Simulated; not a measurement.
# Al2O3: scans of the energy surface, part 2 of 4

Aim: for Al2O3, disturb the structure and relax it again and break the symmetry and see whether a relaxation comes back.

DFT LDA, scalar-relativistic, plane waves, PAW.

**7. Relaxing from there**

input.yaml: that of step 5 with these lines changed.

```diff
@@ -28 +28,10 @@
   eigenvalues: true
+  write_density: true
+  write_potential: true
+  elf: true
+  volumetric_format: npy
+relax:
+  adjacent_minimum: "off"
+  f_tol: 0.01
+  max_steps: 80
+  cell: { stress_tol: 0.1 }
```

On the command line:

```
dft run input.yaml --threads 2 --pin off --max-ram 5120MiB --backend cpu --events-out ev --progress --plain --runs-dir out
```

What it wrote:

```text
Warning: RAYON_NUM_THREADS=2 ignored (pool sized by the plan → 2); use --threads N
Engine: dft, x86_64-unknown-linux-gnu
Pseudopotentials: kind: paw
Pseudopotential: Al, paw, valence charge 3, recommended cutoff 420 eV (normal), Al.paw
Pseudopotential: O, paw, valence charge 6, recommended cutoff 420 eV (normal), O.paw
Functional definition: SPW92
  exchange = slater_x
  correlation = pw_c
Crystal: 10 atoms, lattice volume = 79.473 Å³
Basis set: ecut = 420 eV, 1581 PW (Γ)
Bands: 34, of which v1, the nominal top of the filled ones, is band 24 counted from 1 (23 counted from 0)
Symmetry: 1 space group operations
Space group: P1 (ITA 1), of the structure as read, at distance tolerance 4.3e-5 Å
k-points: 132 of 256 (time reversal used)
Non-local potential: Al, projectors of the file, l = 0: 2, l = 1: 2, l = 2: 1
Non-local potential: O, projectors of the file, l = 0: 2, l = 1: 2, l = 2: 1
PAW form: soft (Blöchl's): semilocal exchange-correlation on the pseudo side does not see the compensation charge
PAW frozen core: Al, regenerated for the run's functional, and the local potential with it (the file was generated under x = pbe(κ = 0.804, μ = 0.2195149727645171), c = pbe(β = 0.06672455060314922))
PAW frozen core: O, regenerated for the run's functional, and the local potential with it (the file was generated under x = pbe(κ = 0.804, μ = 0.2195149727645171), c = pbe(β = 0.06672455060314922))
PAW one-centre angular grid: Al, 110 points (default); XC on 64 Gauss nodes
PAW one-centre angular grid: O, 110 points (default); XC on 64 Gauss nodes
Initial density: superposition of atomic densities (neutral atoms: chi_scale 0, normalization atom), corrected by the library's trained network
Initial wavefunctions: pseudopotential atomic-orbital guess
Functional: x = slater, c = lda
SCF iter   1: F=—  HF=-5376.930741 eV  |F-HF|=—  |Δ(HF+E_count)|=         —  Δρ=2.08e-2  dr2=3.30e-1  ethr=1.77e-3  ⟨swp⟩=7.0  Hψ=23853  notcnv=0  defer=184
preconditioner: auto → Resta (q_TF=auto, 2.508 Å⁻¹)  ε∞=4.5  [insulator: Δε(μ)=0.645 eV  Ē_g=15.505 eV  σ=0.050 eV  W_gap=1.00  n_scr=18 (ndim 8)  ℏωp=28.9 eV  f_vac=0.000  D(μ)=0.00/eV (n_scr^D=0)  ε∞_Penn≈4.5]
SCF iter   2: F=—  HF=-5376.849472 eV  |F-HF|=—  |Δ(HF+E_count)|=   8.13e-2  Δρ=8.01e-3  dr2=6.55e-2  ethr=6.87e-4  ⟨swp⟩=2.9  Hψ=8556  notcnv=0  defer=605
SCF iter   3: F=—  HF=-5376.829972 eV  |F-HF|=—  |Δ(HF+E_count)|=   1.95e-2  Δρ=1.88e-3  dr2=6.02e-3  ethr=1.36e-4  ⟨swp⟩=2.1  Hψ=6823  notcnv=0  defer=607
SCF iter   4: F=—  HF=-5376.827768 eV  |F-HF|=—  |Δ(HF+E_count)|=   2.20e-3  Δρ=4.79e-4  dr2=2.23e-4  ethr=1.25e-5  ⟨swp⟩=2.4  Hψ=6622  notcnv=0  defer=607
SCF iter   5: F=—  HF=-5376.827689 eV  |F-HF|=—  |Δ(HF+E_count)|=   7.87e-5  Δρ=1.63e-4  dr2=2.07e-5  ethr=4.65e-7  ⟨swp⟩=2.6  Hψ=7358  notcnv=0  defer=607
SCF iter   6: F=—  HF=-5376.827684 eV  |F-HF|=—  |Δ(HF+E_count)|=   5.44e-6  Δρ=3.61e-5  dr2=9.19e-7  ethr=4.31e-8  ⟨swp⟩=2.7  Hψ=7217  notcnv=0  defer=607
SCF iter   7: F=-5376.827684 eV  HF=-5376.827684 eV  |F-HF|=5.73e-8  |Δ(HF+E_count)|=   2.74e-7  Δρ=1.06e-5  dr2=7.26e-8  ethr=2.08e-10  ⟨swp⟩=16.8  Hψ=37657  notcnv=0
SCF 1 converged in 7 iterations: F = -5376.827684 eV  dr2 = 7.26e-8
relax step   1: F+E_penalty+E_count = -5376.82768359 eV  Δ(F+E_penalty+E_count) = +0.000e0 eV  max|allowed force component| = 3.148e1 eV/Å  Δτ_max = 0.0000 Å  P = +69.039 GPa  Ω = 79.473 Å³  (7 SCF iters, dr2 threshold 1.00e-7 eV, accepted)
Crystal: 10 atoms, lattice volume = 80.528 Å³
Basis set: ecut = 420 eV, 1597 PW (Γ)
Initial density: handed on by an earlier stage of this run
Initial wavefunctions: those handed on with the density
iter 1 solved again at ethr=2.05e-3 eV; its pass at ethr=3.10e-3 eV (dr2=9.82e-1 eV) is discarded
SCF iter   1: F=—  HF=-5389.233427 eV  |F-HF|=—  |Δ(HF+E_count)|=         —  Δρ=4.64e-2  dr2=9.81e-1  ethr=2.05e-3  ⟨swp⟩=1.5  Hψ=26334  notcnv=0
preconditioner: auto → Resta (q_TF=auto, 2.503 Å⁻¹)  ε∞=4.1  [insulator: Δε(μ)=2.606 eV  Ē_g=16.182 eV  σ=0.050 eV  W_gap=1.00  n_scr=18 (ndim 8)  ℏωp=28.7 eV  f_vac=0.000  D(μ)=0.00/eV (n_scr^D=0)  ε∞_Penn≈4.1]
SCF iter   2: F=—  HF=-5388.932393 eV  |F-HF|=—  |Δ(HF+E_count)|=   3.01e-1  Δρ=1.86e-2  dr2=1.55e-1  ethr=2.04e-3  ⟨swp⟩=2.3  Hψ=8116  notcnv=0
SCF iter   3: F=—  HF=-5388.874436 eV  |F-HF|=—  |Δ(HF+E_count)|=   5.80e-2  Δρ=2.80e-3  dr2=4.72e-3  ethr=3.23e-4  ⟨swp⟩=2.0  Hψ=8667  notcnv=0  defer=567
SCF iter   4: F=—  HF=-5388.873227 eV  |F-HF|=—  |Δ(HF+E_count)|=   1.21e-3  Δρ=5.80e-4  dr2=4.50e-4  ethr=9.83e-6  ⟨swp⟩=2.2  Hψ=7096  notcnv=0  defer=567
SCF iter   5: F=—  HF=-5388.873063 eV  |F-HF|=—  |Δ(HF+E_count)|=   1.63e-4  Δρ=1.56e-4  dr2=2.79e-5  ethr=9.37e-7  ⟨swp⟩=2.9  Hψ=6374  notcnv=0  defer=567
SCF iter   6: F=—  HF=-5388.873051 eV  |F-HF|=—  |Δ(HF+E_count)|=   1.21e-5  Δρ=6.47e-5  dr2=3.58e-6  ethr=5.81e-8  ⟨swp⟩=2.3  Hψ=6429  notcnv=0  defer=567
SCF iter   7: F=-5388.873050 eV  HF=-5388.873050 eV  |F-HF|=3.89e-8  |Δ(HF+E_count)|=   1.00e-6  Δρ=9.76e-6  dr2=6.88e-8  ethr=2.08e-9  ⟨swp⟩=16.1  Hψ=37952  notcnv=0
SCF 2 converged in 7 iterations: F = -5388.873050 eV  dr2 = 6.88e-8
relax step   2: F+E_penalty+E_count = -5388.87305014 eV  Δ(F+E_penalty+E_count) = -1.205e1 eV  max|allowed force component| = 1.519e1 eV/Å  Δτ_max = 0.1962 Å  P = +27.003 GPa  Ω = 80.528 Å³  energy of the carried Pulay correction = -7.744e-3 eV  (7 SCF iters, dr2 threshold 1.00e-6 eV, accepted)
Crystal: 10 atoms, lattice volume = 77.740 Å³
Basis set: ecut = 420 eV, 1539 PW (Γ)
iter 1 solved again at ethr=1.46e-3 eV; its pass at ethr=3.10e-3 eV (dr2=7.02e-1 eV) is discarded
SCF iter   1: F=—  HF=-5395.000599 eV  |F-HF|=—  |Δ(HF+E_count)|=         —  Δρ=3.61e-2  dr2=7.03e-1  ethr=1.46e-3  ⟨swp⟩=1.8  Hψ=27087  notcnv=0
preconditioner: auto → none  [insulator: Δε(μ)=4.362 eV  Ē_g=17.244 eV  σ=0.050 eV  W_gap=1.00  n_scr=16 (ndim 8)  ℏωp=29.2 eV  f_vac=0.000  D(μ)=0.00/eV (n_scr^D=0)  ε∞_Penn≈3.9]
SCF iter   2: F=—  HF=-5394.771549 eV  |F-HF|=—  |Δ(HF+E_count)|=   2.29e-1  Δρ=1.17e-2  dr2=5.07e-2  ethr=1.46e-3  ⟨swp⟩=2.5  Hψ=7839  notcnv=0
SCF iter   3: F=—  HF=-5394.758135 eV  |F-HF|=—  |Δ(HF+E_count)|=   1.34e-2  Δρ=3.25e-3  dr2=2.91e-3  ethr=1.06e-4  ⟨swp⟩=3.0  Hψ=9236  notcnv=0  defer=361
SCF iter   4: F=—  HF=-5394.757601 eV  |F-HF|=—  |Δ(HF+E_count)|=   5.35e-4  Δρ=5.39e-4  dr2=1.31e-4  ethr=6.06e-6  ⟨swp⟩=2.7  Hψ=7566  notcnv=0  defer=361
SCF iter   5: F=—  HF=-5394.757574 eV  |F-HF|=—  |Δ(HF+E_count)|=   2.61e-5  Δρ=1.05e-4  dr2=3.33e-6  ethr=2.73e-7  ⟨swp⟩=2.0  Hψ=6329  notcnv=0  defer=361
SCF iter   6: F=-5394.757574 eV  HF=-5394.757574 eV  |F-HF|=1.58e-7  |Δ(HF+E_count)|=   5.12e-7  Δρ=2.38e-5  dr2=2.48e-7  ethr=2.08e-9  ⟨swp⟩=14.7  Hψ=36943  notcnv=0
SCF 3 converged in 6 iterations: F = -5394.757574 eV  dr2 = 2.48e-7
relax step   3: F+E_penalty+E_count = -5394.75757377 eV  Δ(F+E_penalty+E_count) = -5.885e0 eV  max|allowed force component| = 8.101e0 eV/Å  Δτ_max = 0.2000 Å  P = +19.241 GPa  Ω = 77.740 Å³  energy of the carried Pulay correction = +1.295e-2 eV  (6 SCF iters, dr2 threshold 1.00e-6 eV, accepted)
[... from here on, the SCF cycles and remarks between the steps are left out ...]
relax step   4: F+E_penalty+E_count = -5397.28786225 eV  Δ(F+E_penalty+E_count) = -2.530e0 eV  max|allowed force component| = 7.888e-1 eV/Å  Δτ_max = 0.2000 Å  P = +6.037 GPa  Ω = 80.272 Å³  energy of the carried Pulay correction = -5.874e-3 eV  (6 SCF iters, dr2 threshold 1.00e-6 eV, accepted)
relax step   5: F+E_penalty+E_count = -5397.56868592 eV  Δ(F+E_penalty+E_count) = -2.808e-1 eV  max|allowed force component| = 4.963e-1 eV/Å  Δτ_max = 0.2000 Å  P = -1.081 GPa  Ω = 83.951 Å³  energy of the carried Pulay correction = -3.219e-2 eV  (7 SCF iters, dr2 threshold 1.00e-6 eV, accepted)
relax step   6: F+E_penalty+E_count = -5397.73329236 eV  Δ(F+E_penalty+E_count) = -1.646e-1 eV  max|allowed force component| = 7.994e-1 eV/Å  Δτ_max = 0.1608 Å  P = -2.625 GPa  Ω = 86.183 Å³  energy of the carried Pulay correction = -4.759e-2 eV  (7 SCF iters, dr2 threshold 1.00e-6 eV, accepted)
relax step   7: F+E_penalty+E_count = -5398.05871371 eV  Δ(F+E_penalty+E_count) = -3.254e-1 eV  max|allowed force component| = 4.406e-1 eV/Å  Δτ_max = 0.2000 Å  P = -0.261 GPa  Ω = 86.527 Å³  energy of the carried Pulay correction = -4.993e-2 eV  (7 SCF iters, dr2 threshold 1.00e-6 eV, accepted)
relax step   8: F+E_penalty+E_count = -5398.12768698 eV  Δ(F+E_penalty+E_count) = -6.897e-2 eV  max|allowed force component| = 2.799e-1 eV/Å  Δτ_max = 0.2000 Å  P = -0.215 GPa  Ω = 87.692 Å³  energy of the carried Pulay correction = -5.777e-2 eV  (7 SCF iters, dr2 threshold 1.00e-6 eV, accepted)
relax step   9: F+E_penalty+E_count = -5398.14966774 eV  Δ(F+E_penalty+E_count) = -2.198e-2 eV  max|allowed force component| = 3.604e-2 eV/Å  Δτ_max = 0.1063 Å  P = -0.655 GPa  Ω = 87.870 Å³  energy of the carried Pulay correction = -5.895e-2 eV  (7 SCF iters, dr2 threshold 1.00e-6 eV, accepted)
relax step  10: F+E_penalty+E_count = -5398.15400120 eV  Δ(F+E_penalty+E_count) = -4.333e-3 eV  max|allowed force component| = 6.231e-3 eV/Å  Δτ_max = 0.0334 Å  P = -0.031 GPa  Ω = 87.678 Å³  energy of the carried Pulay correction = -5.767e-2 eV  (6 SCF iters, dr2 threshold 1.00e-6 eV, accepted)
relax step  11: F+E_penalty+E_count = -5398.15419743 eV  Δ(F+E_penalty+E_count) = -1.962e-4 eV  max|allowed force component| = 1.571e-3 eV/Å  Δτ_max = 0.0100 Å  P = +0.002 GPa  Ω = 87.670 Å³  energy of the carried Pulay correction = -5.762e-2 eV  (6 SCF iters, dr2 threshold 4.42e-8 eV, accepted)
relax step  12: F+E_penalty+E_count = -5398.55049760 eV  Δ(F+E_penalty+E_count) = -3.963e-1 eV  max|allowed force component| = 2.726e-2 eV/Å  Δτ_max = 0.0000 Å  P = +4.770 GPa  Ω = 87.670 Å³  stress off target by 1.07e1 GPa  SCF on the basis re-selected at this cell (its energy is not comparable with the rows above)  (7 SCF iters)
relax step  13: F+E_penalty+E_count = -5398.63450519 eV  Δ(F+E_penalty+E_count) = -8.401e-2 eV  max|allowed force component| = 7.007e-2 eV/Å  Δτ_max = 0.0311 Å  P = +0.510 GPa  Ω = 89.489 Å³  energy of the carried Pulay correction = -1.333e-2 eV  (6 SCF iters, dr2 threshold 1.00e-6 eV, accepted)
relax step  14: F+E_penalty+E_count = -5398.63308142 eV  Δ(F+E_penalty+E_count) = +1.424e-3 eV  max|allowed force component| = 9.527e-3 eV/Å  Δτ_max = 0.0065 Å  P = -0.016 GPa  Ω = 89.801 Å³  energy of the carried Pulay correction = -1.592e-2 eV  (4 SCF iters, dr2 threshold 1.00e-6 eV, accepted)
relax step  15: F+E_penalty+E_count = -5398.65487048 eV  Δ(F+E_penalty+E_count) = -2.179e-2 eV  max|allowed force component| = 7.331e-3 eV/Å  Δτ_max = 0.0000 Å  P = +0.120 GPa  Ω = 89.801 Å³  stress off target by 5.56e-1 GPa  SCF on the basis re-selected at this cell (its energy is not comparable with the rows above)  (6 SCF iters)
relax step  16: F+E_penalty+E_count = -5398.65499066 eV  Δ(F+E_penalty+E_count) = -1.202e-4 eV  max|allowed force component| = 8.454e-4 eV/Å  Δτ_max = 0.0025 Å  P = +0.001 GPa  Ω = 89.851 Å³  energy of the carried Pulay correction = -3.380e-4 eV  (4 SCF iters, dr2 threshold 7.73e-7 eV, accepted)
iter 1 solved again at ethr=8.84e-8 eV; its pass at ethr=3.10e-3 eV (dr2=4.25e-5 eV) is discarded
SCF iter   1: F=—  HF=-5398.655449 eV  |F-HF|=—  |Δ(HF+E_count)|=         —  Δρ=4.15e-5  dr2=1.80e-7  ethr=8.84e-8  ⟨swp⟩=3.0  Hψ=36229  notcnv=0
preconditioner: auto → Resta (q_TF=auto, 2.458 Å⁻¹)  ε∞=3.7  [insulator: Δε(μ)=4.198 eV  Ē_g=16.556 eV  σ=0.050 eV  W_gap=1.00  n_scr=20 (ndim 8)  ℏωp=27.1 eV  f_vac=0.000  D(μ)=0.00/eV (n_scr^D=0)  ε∞_Penn≈3.7]
SCF iter   2: F=—  HF=-5398.655449 eV  |F-HF|=—  |Δ(HF+E_count)|=   7.22e-8  Δρ=2.11e-5  dr2=5.03e-8  ethr=3.74e-10  ⟨swp⟩=2.1  Hψ=6796  notcnv=0
SCF iter   3: F=—  HF=-5398.655449 eV  |F-HF|=—  |Δ(HF+E_count)|=   1.80e-7  Δρ=4.78e-6  dr2=1.14e-8  ethr=1.05e-10  ⟨swp⟩=2.1  Hψ=7625  notcnv=0
SCF iter   4: F=-5398.655449 eV  HF=-5398.655449 eV  |F-HF|=2.90e-10  |Δ(HF+E_count)|=  1.40e-10  Δρ=1.12e-6  dr2=3.68e-10  ethr=1.00e-12  ⟨swp⟩=6.1  Hψ=24219  notcnv=0
SCF 17 converged in 4 iterations: F = -5398.655449 eV  dr2 = 3.68e-10
relax step  17: F+E_penalty+E_count = -5398.65544931 eV  Δ(F+E_penalty+E_count) = -4.586e-4 eV  max|allowed force component| = 8.803e-4 eV/Å  Δτ_max = 0.0000 Å  P = +0.004 GPa  Ω = 89.851 Å³  stress off target by 3.77e-2 GPa  SCF on the basis re-selected at this cell (its energy is not comparable with the rows above)  (4 SCF iters)
basis re-selected at this cell: Δ(F+E_penalty+E_count) = -4.586e-4 eV, ΔP = +0.002 GPa vs the last step (what re-selecting the basis moved, of the pressure what is left beyond the Pulay correction that the steps carried, after the strain that the cell walked since its last selection, with what the two solves' SCF thresholds leave and, on support functions, any second-order correction that the steps lacked; it is no measure of the basis error at this ecutwfc). This SCF's stress stands 3.77e-2 GPa from its target on what of the cell is left free (relax.cell.stress_tol is 1.00e-1 GPa) and its largest allowed force component is 8.80e-4 eV/Å (relax.f_tol is 1.00e-2 eV/Å): within both
SCF converged after 4 iterations
Free energy (F): -5398.655449 eV
Harris-Foulkes:  -5398.655449 eV  (|F-HF|=2.90e-10)
Internal energy: -5398.655449 eV  (E = F + TS)
E sigma→0 (E₀):  -5398.655449 eV
Fermi energy:    9.626377 eV
--- Per-component energies (eV) ---
  E_band       = 23.255454
  E_kinetic    = 1174.411112
  E_local      = -2075.570639  (includes V_loc(G=0)·N_el)
  E_nonlocal   = 340.731585
  E_hartree    = 758.115651
  E_xc         = -602.663135
  E_vxc        = -690.040821  (∫ρ·V_xc dr)
  E_paw        = -2661.153846  (= ΣΔE_a)
  E_vpaw       = -242.522431  (= ΣTr[D̂ρ^β])
  E_aug_tail   = 0.015532  (compensation charges beyond the density's cutoff)
  E_ewald      = -2333.346104
  E_core_change = 0.804395  (= ΣΔE_core)
  E_smearing   = -0.000000  (= −TS)
  E_closure    = 0.000000  (closes the sum)
  Σ components = -5398.655449   (vs F -5398.655449, Δ=0.00e0)
--- Forces (eV/Å), atoms counted from 1 ---
  atom   1  Al    -0.00005998    -0.00037884     0.00020239
  atom   2  Al     0.00017424    -0.00062898     0.00088031
  atom   3  Al    -0.00021900     0.00055935    -0.00031010
  atom   4  Al     0.00005918     0.00046522     0.00034074
  atom   5  O     -0.00033039    -0.00068086    -0.00021982
  atom   6  O     -0.00009869     0.00032108    -0.00077229
  atom   7  O      0.00025663     0.00013973     0.00008617
  atom   8  O      0.00032719     0.00026668     0.00010621
  atom   9  O      0.00016230    -0.00026096    -0.00018720
  atom  10  O     -0.00027153     0.00019762    -0.00012607
  max |Σ_I F_I| component: 3.31e-7 eV/Å
--- Stress (GPa, compression-positive) ---
       -0.001587      -0.028354      -0.001111
       -0.028350       0.016795      -0.004920
       -0.001111      -0.004920      -0.003981
  P = ⅓ Tr σ = 0.0037 GPa (0.037 kbar)
--- Band table (eV; the first three rows and the last of 132) ---
  k-point 0: bands = ["-12.0269", "-10.9289", "-10.5318", "-9.7467", "-9.5101", "-8.8412", "0.1285", "1.6679", "2.1523", "2.3097", "2.9130", "3.1202", "3.1399", "3.9368", "4.4701", "4.8469", "5.3084", "5.6414", "5.6904", "5.9243", "6.0491", "6.6447", "6.7713", "7.5272", "11.7256", "14.0132", "15.6764", "15.9621", "15.9836", "18.7250", "18.8257", "18.8496", "19.0820", "19.2502"]
  k-point 1: bands = ["-11.9308", "-11.2524", "-10.2744", "-9.8199", "-9.3865", "-8.9100", "0.2367", "1.1394", "1.8966", "2.2273", "2.9170", "3.6319", "3.9982", "4.0436", "4.3670", "4.7385", "5.3474", "5.5803", "5.7803", "5.8332", "6.0277", "6.2540", "6.7761", "7.2018", "12.1344", "13.7693", "15.6259", "16.0870", "16.4388", "17.8605", "18.6238", "18.7461", "19.1829", "19.4610"]
  k-point 2: bands = ["-11.6571", "-11.6549", "-10.0059", "-10.0057", "-9.1198", "-9.1189", "0.5712", "0.5733", "1.8416", "1.8423", "3.6123", "3.6134", "4.1627", "4.1639", "4.9506", "4.9507", "5.4534", "5.4539", "5.5082", "5.5089", "5.9340", "5.9349", "6.8463", "6.8467", "12.9880", "12.9888", "16.1053", "16.1053", "16.9132", "16.9134", "18.5826", "18.5870", "19.3055", "19.3081"]
  k-point 131: bands = ["-11.1641", "-11.1632", "-10.4337", "-10.4330", "-9.3884", "-9.3865", "0.6784", "0.6790", "2.5897", "2.5906", "3.1335", "3.1354", "4.3348", "4.3353", "4.9895", "4.9931", "5.3192", "5.3197", "5.6203", "5.6214", "5.8429", "5.8440", "6.7092", "6.7115", "14.6681", "14.6696", "15.3451", "15.3472", "15.6592", "15.6597", "18.3426", "18.3465", "19.9111", "19.9124"]
--- Relaxed structure (14 steps of the walk, 14 accepted, 3 SCFs on fresh bases) ---
  F+E_penalty+E_count = -5398.65544931 eV   max|allowed force component| = 8.803e-4 eV/Å   (the final SCF, on the basis selected at the relaxed cell)
  cell:  # Å, volume = 89.8510 Å³
    - [2.122730299968822, -4.846835842870477, -0.0005764051844599952]
    - [0.6823198647045318, 4.414189282275452, 0.0006072159295947706]
    - [7.995230255868034e-5, 0.0009225469434760324, 7.087593836945556]
  atoms:
    - { symbol: Al, position: [4.364180122590001e-7, -7.53162587016588e-7, 0.4999938515911882] }
    - { symbol: Al, position: [0.4999290184558324, 0.9824275582409077, 0.7500728705776925] }
    - { symbol: Al, position: [0.5000709750394744, 0.017572790108373607, 0.24992138090196228] }
    - { symbol: Al, position: [-5.4380765606071136e-8, 1.0976757893777642e-6, -7.19405614483938e-6] }
    - { symbol: O, position: [0.5000926833398818, 0.2590992664059623, 0.9285343028644087] }
    - { symbol: O, position: [1.0000249893814734, 0.241939283348939, 0.7500202678233436] }
    - { symbol: O, position: [0.49990669859651077, 0.7409003288956133, 0.07146750767544353] }
    - { symbol: O, position: [0.4999057766518873, 0.7408900673342383, 0.4284433330351421] }
    - { symbol: O, position: [-2.576781891560752e-5, 0.7580590006165061, 0.24999513221391276] }
    - { symbol: O, position: [0.5000952443166075, 0.25911136043625593, 0.5715585473730517] }
```

It took 5.3 min on 2 threads of Intel Xeon Platinum 8259CL at 2.50GHz (Skylake/Cascade Lake), shared host; peak memory 0.64 GiB.

Relaxation path:

| step | energy from step 1 (eV/cell) | largest force component (eV/Å) | pressure (GPa) | volume (Å³) |
| --- | --- | --- | --- | --- |
| 1 | 0.0000 | 31.4759 | 69.04 | 79.47 |
| 2 | -12.0454 | 15.1875 | 27.00 | 80.53 |
| 3 | -17.9299 | 8.1009 | 19.24 | 77.74 |
| 4 | -20.4602 | 0.7888 | 6.04 | 80.27 |
| 5 | -20.7410 | 0.4963 | -1.08 | 83.95 |
| 6 | -20.9056 | 0.7994 | -2.63 | 86.18 |
| 7 | -21.2310 | 0.4406 | -0.26 | 86.53 |
| 8 | -21.3000 | 0.2799 | -0.21 | 87.69 |
| 9 | -21.3220 | 0.0360 | -0.65 | 87.87 |
| 10 | -21.3263 | 0.0062 | -0.03 | 87.68 |
| 11 | -21.3265 | 0.0016 | 0.00 | 87.67 |
| 12 | -21.7228 | 0.0273 | 4.77 | 87.67 |
| 13 | -21.8068 | 0.0701 | 0.51 | 89.49 |
| 14 | -21.8054 | 0.0095 | -0.02 | 89.80 |
| 15 | -21.8272 | 0.0073 | 0.12 | 89.80 |
| 16 | -21.8273 | 0.0008 | 0.00 | 89.85 |
| 17 | -21.8278 | 0.0009 | 0.00 | 89.85 |

Step 1 is the start. Steps 12, 15, 17 each repeat the geometry before them on a plane-wave basis chosen anew, so the energy can jump there without any move.

|  | before | after | change |
| --- | --- | --- | --- |
| a (Å) | 4.588 | 5.291 | +15.3 % |
| b (Å) | 4.588 | 4.467 | -2.7 % |
| c (Å) | 6.850 | 7.088 | +3.5 % |
| α (°) | 90.00 | 89.98 | 0.0 % |
| β (°) | 90.00 | 90.01 | 0.0 % |
| γ (°) | 146.56 | 147.56 | +0.7 % |
| volume (Å³/atom) | 7.95 | 8.99 | +13.1 % |
| shortest distance (Å) | 1.275 | 1.768 | +38.7 % |
| space group (0.01 Å) | P1 | Pmma | changed |

Density in a lattice plane of the grid's cell (edges 4.47 and 7.09 Å, at 0.500 of the third edge), which holds Al and O.

Ten even steps from ' ' (0.06 e/Å³) to '@' (6.82 e/Å³):
```
    ::##@@%%--..                
    ::**@@##--..                
    ..::--::..                  
                                
                                
                                
    ..::--::..                  
    ::**@@##--..                
    ::##@@%%--..                
    ..::==--..      ..--==::..  
                  ..--%%@@##::  
                  ..--##@@**::  
                    ..::--::..  
                                
                                
                                
                    ..::--::..  
                  ..--##@@**::  
                  ..--%%@@##::  
    ..::==--..      ..--==::..  
```
Columns run along the first of these edges and rows up along the second, over one cell in 16 and 20 even steps from the bottom left corner. Atoms in the plane (fractional): Al at (0.98, 0.75), Al at (0.02, 0.25), O at (0.26, 0.93), O at (0.74, 0.07), O at (0.74, 0.43), O at (0.26, 0.57).

ELF in the same plane.

Ten even steps from ' ' (0.01) to '@' (0.84):
```
::**@@##==**@@##::..==##%%##++..
==%%@@%%++##@@%%==  ....::::....
::##@@@@@@@@@@**::              
  ..++##**++==::                
      ....              ..      
  ..++##**++==::                
::##@@@@@@@@@@**::              
==%%@@%%++##@@%%==  ....::::....
::**@@##==**@@##::..==##%%##++..
  ==%%@@@@@@%%==..==%%@@@@@@%%==
::..++##%%##==..::##@@**==##@@**
==....::::....  ==%%@@##++%%@@%%
::              ::**@@@@@@@@@@##
                  ::==++**##++..
        ..              ....    
                  ::==++**##++..
::              ::**@@@@@@@@@@##
==....::::....  ==%%@@##++%%@@%%
::..++##%%##==..::##@@**==##@@**
  ==%%@@@@@@%%==..==%%@@@@@@%%==
```
Columns run along the first of these edges and rows up along the second, over one cell in 16 and 20 even steps from the bottom left corner. Atoms in the plane (fractional): Al at (0.98, 0.75), Al at (0.02, 0.25), O at (0.26, 0.93), O at (0.74, 0.07), O at (0.74, 0.43), O at (0.26, 0.57).

Both are smooth fields of the valence electrons: close to the nuclei they are not physical.

Maxima of ELF outside the ion cores: 0.87 on the O–Al line, 0.7 Å from O; 0.86 in the shell around O, 0.7 Å from O.

**8. The disturbance**

Atom 5 moved 1.20 Å. Displacements in the unstrained cell, with the mean shift removed:

| atom | ux (Å) | uy (Å) | uz (Å) |
| --- | --- | --- | --- |
| Al1 | -0.006 | 0.119 | 0.016 |
| Al2 | -0.006 | 0.119 | 0.016 |
| Al3 | -0.006 | 0.119 | 0.016 |
| Al4 | -0.006 | 0.119 | 0.016 |
| O5 | 0.051 | -1.069 | -0.143 |
| O6 | -0.006 | 0.119 | 0.016 |
| O7 | -0.006 | 0.119 | 0.016 |
| O8 | -0.006 | 0.119 | 0.016 |
| O9 | -0.006 | 0.119 | 0.016 |
| O10 | -0.006 | 0.119 | 0.016 |

(Continued in part 3 of 4.)
